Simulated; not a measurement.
# Ba2IBrF2: a tetragonal deformation path, part 2 of 2

Aim: for Ba2IBrF2, look for other minima along a tetragonal path.

DFT r2SCAN, scalar-relativistic, plane waves, PAW. The steps go on from the part before.

## (9) Point ρ = 0.960

input.yaml reads:

```yaml
crystal:
  lattice:
    - [4.6334299896, 0.0, 0.0]
    - [0.0, 4.6334299896, 0.0]
    - [0.0, 0.0, 7.7685542582]
  atoms:
    - { symbol: Ba, position: [0.5, 0.5, 0.8365121601] }
    - { symbol: Ba, position: [0.0, 0.0, 0.1858813201] }
    - { symbol: I, position: [0.0, 0.0, 0.642111264] }
    - { symbol: Br, position: [0.5, 0.5, 0.3267457692] }
    - { symbol: F, position: [0.5, 0.0, 0.0043747432] }
    - { symbol: F, position: [0.0, 0.5, 0.0043747432] }
basis:
  ecutwfc: 500
kpoints:
  mp_grid: { grid: [6, 6, 4] }
hamiltonian:
  xc: r2scan
scf:
  occupations: { method: gaussian, width: 0.05 }
output:
  forces: true
  stress: true
  eigenvalues: true
```

Run with:

```console
dft run input.yaml --threads 1 --pin off --max-ram 2560MiB --backend cpu --events-out ev --progress --plain --runs-dir out
```

The program printed, shortened:

```text
Warning: RAYON_NUM_THREADS=1 ignored (pool sized by the plan → 1); use --threads N
[...]
Pseudopotentials: kind: paw
Pseudopotential: Ba, paw, valence charge 10, recommended cutoff 500 eV (meta_gga), Ba.paw
Pseudopotential: I, paw, valence charge 17, recommended cutoff 500 eV (meta_gga), I.paw
Pseudopotential: Br, paw, valence charge 7, recommended cutoff 500 eV (meta_gga), Br.paw
Pseudopotential: F, paw, valence charge 7, recommended cutoff 500 eV (meta_gga), F.paw
Functional definition: r2SCAN
[...]
Crystal: 6 atoms, lattice volume = 166.781 Å³
Basis set: ecut = 500 eV, 4265 PW (Γ), exchange–correlation on 144×144×240 points (64 copies of the dense FFT grid, shifted against one another)
Bands: 35, of which v1, the nominal top of the filled ones, is band 29 counted from 1 (28 counted from 0)
Symmetry: 8 space group operations
[...]
SCF iter   7: F=-23883.384167 eV  HF=-23883.384167 eV  |F-HF|=1.43e-8  |Δ(HF+E_count)|=   1.96e-7  Δρ=3.80e-6  dr2=2.47e-8  dr2_τ=2.09e-9  ethr=1.72e-10  ⟨swp⟩=11.2  Hψ=5566  notcnv=0
[...]
SCF converged after 7 iterations
Free energy (F): -23883.384167 eV
[...]
E sigma→0 (E₀):  -23883.384167 eV
Fermi energy:    7.483971 eV
[...]
--- Forces (eV/Å), atoms counted from 1 ---
  atom   1  Ba    -0.00000000     0.00000000    -0.01876134
  atom   2  Ba     0.00000000     0.00000000    -0.06374611
  atom   3  I     -0.00000000     0.00000000     0.08636643
  atom   4  Br     0.00000000     0.00000000     0.01955792
  atom   5  F      0.00000000     0.00000000    -0.01175986
  atom   6  F      0.00000000     0.00000000    -0.01175986
[...]
--- Stress (GPa, compression-positive) ---
       -0.469699       0.000000       0.000000
        0.000000      -0.469699       0.000000
        0.000000       0.000000       0.276048
  P = ⅓ Tr σ = -0.2211 GPa (-2.211 kbar)
--- Band table (eV; the first three rows and the last of 30) ---
[...]
```

It took 28 s on 1 thread of Intel Xeon Platinum 8488C (Sapphire Rapids), shared host; peak memory 0.81 GiB.

## (10) Variant: lower_state_search off

input.yaml, as its differences from that of step 9:

```diff
@@ -20,5 +20,6 @@
   occupations: { method: gaussian, width: 0.05 }
+  lower_state_search: "off"
 output:
   forces: true
+  eigenvalues: true
   stress: true
-  eigenvalues: true
```

Run with:

```console
dft run input.yaml --threads 1 --pin off --max-ram 2560MiB --backend cpu --events-out ev --progress --plain --runs-dir out
```

The program printed, shortened:

```text
Warning: RAYON_NUM_THREADS=1 ignored (pool sized by the plan → 1); use --threads N
[...]
[... 6 set-up lines as earlier in the session ...]
[...]
Crystal: 6 atoms, lattice volume = 166.781 Å³
Basis set: ecut = 500 eV, 4265 PW (Γ), exchange–correlation on 144×144×240 points (64 copies of the dense FFT grid, shifted against one another)
Bands: 35, of which v1, the nominal top of the filled ones, is band 29 counted from 1 (28 counted from 0)
[... 1 set-up line as earlier in the session ...]
[...]
SCF iter   7: F=-23883.384167 eV  HF=-23883.384167 eV  |F-HF|=1.43e-8  |Δ(HF+E_count)|=   1.96e-7  Δρ=3.80e-6  dr2=2.47e-8  dr2_τ=2.09e-9  ethr=1.72e-10  ⟨swp⟩=11.2  Hψ=5566  notcnv=0
[...]
SCF converged after 7 iterations
Free energy (F): -23883.384167 eV
[...]
E sigma→0 (E₀):  -23883.384167 eV
Fermi energy:    7.483971 eV
[...]
--- Forces (eV/Å), atoms counted from 1 ---
  atom   1  Ba    -0.00000000     0.00000000    -0.01876134
  atom   2  Ba     0.00000000     0.00000000    -0.06374611
  atom   3  I     -0.00000000     0.00000000     0.08636643
  atom   4  Br     0.00000000     0.00000000     0.01955792
  atom   5  F      0.00000000     0.00000000    -0.01175986
  atom   6  F      0.00000000     0.00000000    -0.01175986
[...]
--- Stress (GPa, compression-positive) ---
       -0.469699       0.000000       0.000000
        0.000000      -0.469699       0.000000
        0.000000       0.000000       0.276048
  P = ⅓ Tr σ = -0.2211 GPa (-2.211 kbar)
--- Band table (eV; the first three rows and the last of 30) ---
[...]
```

It took 32 s on 1 thread of Intel Xeon Platinum 8488C (Sapphire Rapids), shared host; peak memory 0.81 GiB.

```csv
run,ending,energy change,pressure (GPa),gap (eV),force (eV/Å),cycles,time
step 9,converged,0,-0.2,4.96,0.09,7,28 s
variant,converged,0.0 meV/atom,-0.2,4.96,0.09,7,32 s
```

The changed input (search for lower states) leaves the energy the same to the digits printed.

## (11) At ρ = 1.050

input.yaml, as its differences from that of step 9:

```diff
@@ -2,5 +2,5 @@
   lattice:
-    - [4.6334299896, 0.0, 0.0]
-    - [0.0, 4.6334299896, 0.0]
-    - [0.0, 0.0, 7.7685542582]
+    - [4.4970727844, 0.0, 0.0]
+    - [0.0, 4.4970727844, 0.0]
+    - [0.0, 0.0, 8.2468022491]
   atoms:
```

Run with:

```console
dft run input.yaml --threads 1 --pin off --max-ram 2560MiB --backend cpu --events-out ev --progress --plain --runs-dir out
```

The program printed, shortened:

```text
[...]
SCF converged after 7 iterations
Free energy (F): -23883.380206 eV
[...]
E sigma→0 (E₀):  -23883.380206 eV
Fermi energy:    7.447325 eV
[...]
--- Forces (eV/Å), atoms counted from 1 ---
  atom   1  Ba    -0.00000000     0.00000000     0.03227951
  atom   2  Ba     0.00000000     0.00000000     0.00773542
  atom   3  I     -0.00000000     0.00000000    -0.06652616
  atom   4  Br     0.00000000     0.00000000    -0.01900705
  atom   5  F     -0.00000000     0.00000000     0.02271284
  atom   6  F      0.00000000     0.00000000     0.02271284
[...]
--- Stress (GPa, compression-positive) ---
        0.618916       0.000000       0.000000
        0.000000       0.618916       0.000000
        0.000000       0.000000      -0.206801
  P = ⅓ Tr σ = 0.3437 GPa (3.437 kbar)
--- Band table (eV; the first three rows and the last of 30) ---
[...]
```

Run time: 27 s. Hardware: 1 thread of Intel Xeon Platinum 8488C (Sapphire Rapids), shared host; peak memory 0.84 GiB.

## (12) Variant: occupations.method fermi_dirac, occupations.width 0.15, chi_scale 0.0

input.yaml, as its differences from that of step 11:

```diff
@@ -19,6 +19,7 @@
 scf:
-  occupations: { method: gaussian, width: 0.05 }
+  occupations: { method: fermi_dirac, width: 0.15 }
+  initial_density: { chi_scale: 0.0 }
 output:
   forces: true
+  eigenvalues: true
   stress: true
-  eigenvalues: true
```

Run with:

```console
dft run input.yaml --threads 1 --pin off --max-ram 2560MiB --backend cpu --events-out ev --progress --plain --runs-dir out
```

The program printed, shortened:

```text
Warning: RAYON_NUM_THREADS=1 ignored (pool sized by the plan → 1); use --threads N
band count auto-derived: 36 (N_el = 58.0; filled up to band 29; 35 by the electrons, moments and atoms)
[...]
[... 6 set-up lines as earlier in the session ...]
[...]
Crystal: 6 atoms, lattice volume = 166.781 Å³
Basis set: ecut = 500 eV, 4195 PW (Γ), exchange–correlation on 144×144×256 points (64 copies of the dense FFT grid, shifted against one another)
Bands: 36, of which v1, the nominal top of the filled ones, is band 29 counted from 1 (28 counted from 0)
[...]
SCF iter   8: F=-23883.380206 eV  HF=-23883.380206 eV  |F-HF|=6.86e-9  |Δ(HF+E_count)|=   5.37e-7  Δρ=5.25e-6  dr2=4.31e-8  dr2_τ=2.98e-9  ethr=1.72e-10  ⟨swp⟩=11.1  Hψ=6699  notcnv=0
[...]
SCF converged after 8 iterations
Free energy (F): -23883.380206 eV
[...]
E sigma→0 (E₀):  -23883.380206 eV
Entropy (-TS):   -0.000000 eV (-0.000 meV/atom)
Fermi energy:    7.672152 eV
[...]
--- Forces (eV/Å), atoms counted from 1 ---
  atom   1  Ba    -0.00000000     0.00000000     0.03215315
  atom   2  Ba     0.00000000     0.00000000     0.00790134
  atom   3  I     -0.00000000     0.00000000    -0.06656001
  atom   4  Br     0.00000000     0.00000000    -0.01899295
  atom   5  F     -0.00000000     0.00000000     0.02267616
  atom   6  F      0.00000000     0.00000000     0.02267616
[...]
--- Stress (GPa, compression-positive) ---
        0.619096       0.000000       0.000000
        0.000000       0.619096       0.000000
        0.000000       0.000000      -0.206524
  P = ⅓ Tr σ = 0.3439 GPa (3.439 kbar)
--- Band table (eV; the first three rows and the last of 30) ---
[...]
```

It took 34 s on 1 thread of Intel Xeon Platinum 8488C (Sapphire Rapids), shared host; peak memory 0.82 GiB.

```csv
run,ending,energy change,pressure (GPa),gap (eV),force (eV/Å),cycles,time
step 11,converged,0,0.3,4.81,0.07,7,27 s
variant,converged,0.0 meV/atom (σ→0),0.3,4.81,0.07,8,34 s
```

The changed input (smearing and start) leaves the energy the same to the digits printed. Cost: 8 SCF cycles against 7.

## (13) Results of the scan

Collected from the runs (energy zero: the undisturbed cell):

```csv
ρ,ΔE (meV/atom),pressure (GPa),gap on the mesh (eV),space group
0.850,32.6,-0.4,5.12,P4mm
0.920,7.6,-0.4,5.02,P4mm
0.960,1.7,-0.2,4.96,P4mm
1.000,0.0,0.0,4.90,P4mm
1.050,2.4,0.3,4.81,P4mm
1.100,8.9,0.7,4.70,P4mm
1.200,33.0,1.3,4.44,P4mm
```

## (14) Results

This closing draws on all 2 parts.

| quantity | value |
| --- | --- |
| highest point | 33.0 meV/atom at ρ = 1.200 |
| step 7, run with mp_grid.shift [0.5, 0.5, 0.5], accuracy low, ecutwfc left out (against step 6) | 0.0 meV/atom; the gap on the mesh goes from 5.02 to 5.33 eV |
| step 10, run with lower_state_search off (against step 9) | 0.0 meV/atom |
| step 12, run with occupations.method fermi_dirac, occupations.width 0.15, chi_scale 0.0 (against step 11) | 0.0 meV/atom |

No sampled point lies below the undisturbed cell. No further minimum shows among the sampled points. The gap on the mesh stays between 4.44 and 5.12 eV. These runs have no spin-orbit coupling; with I it would split and shift bands.
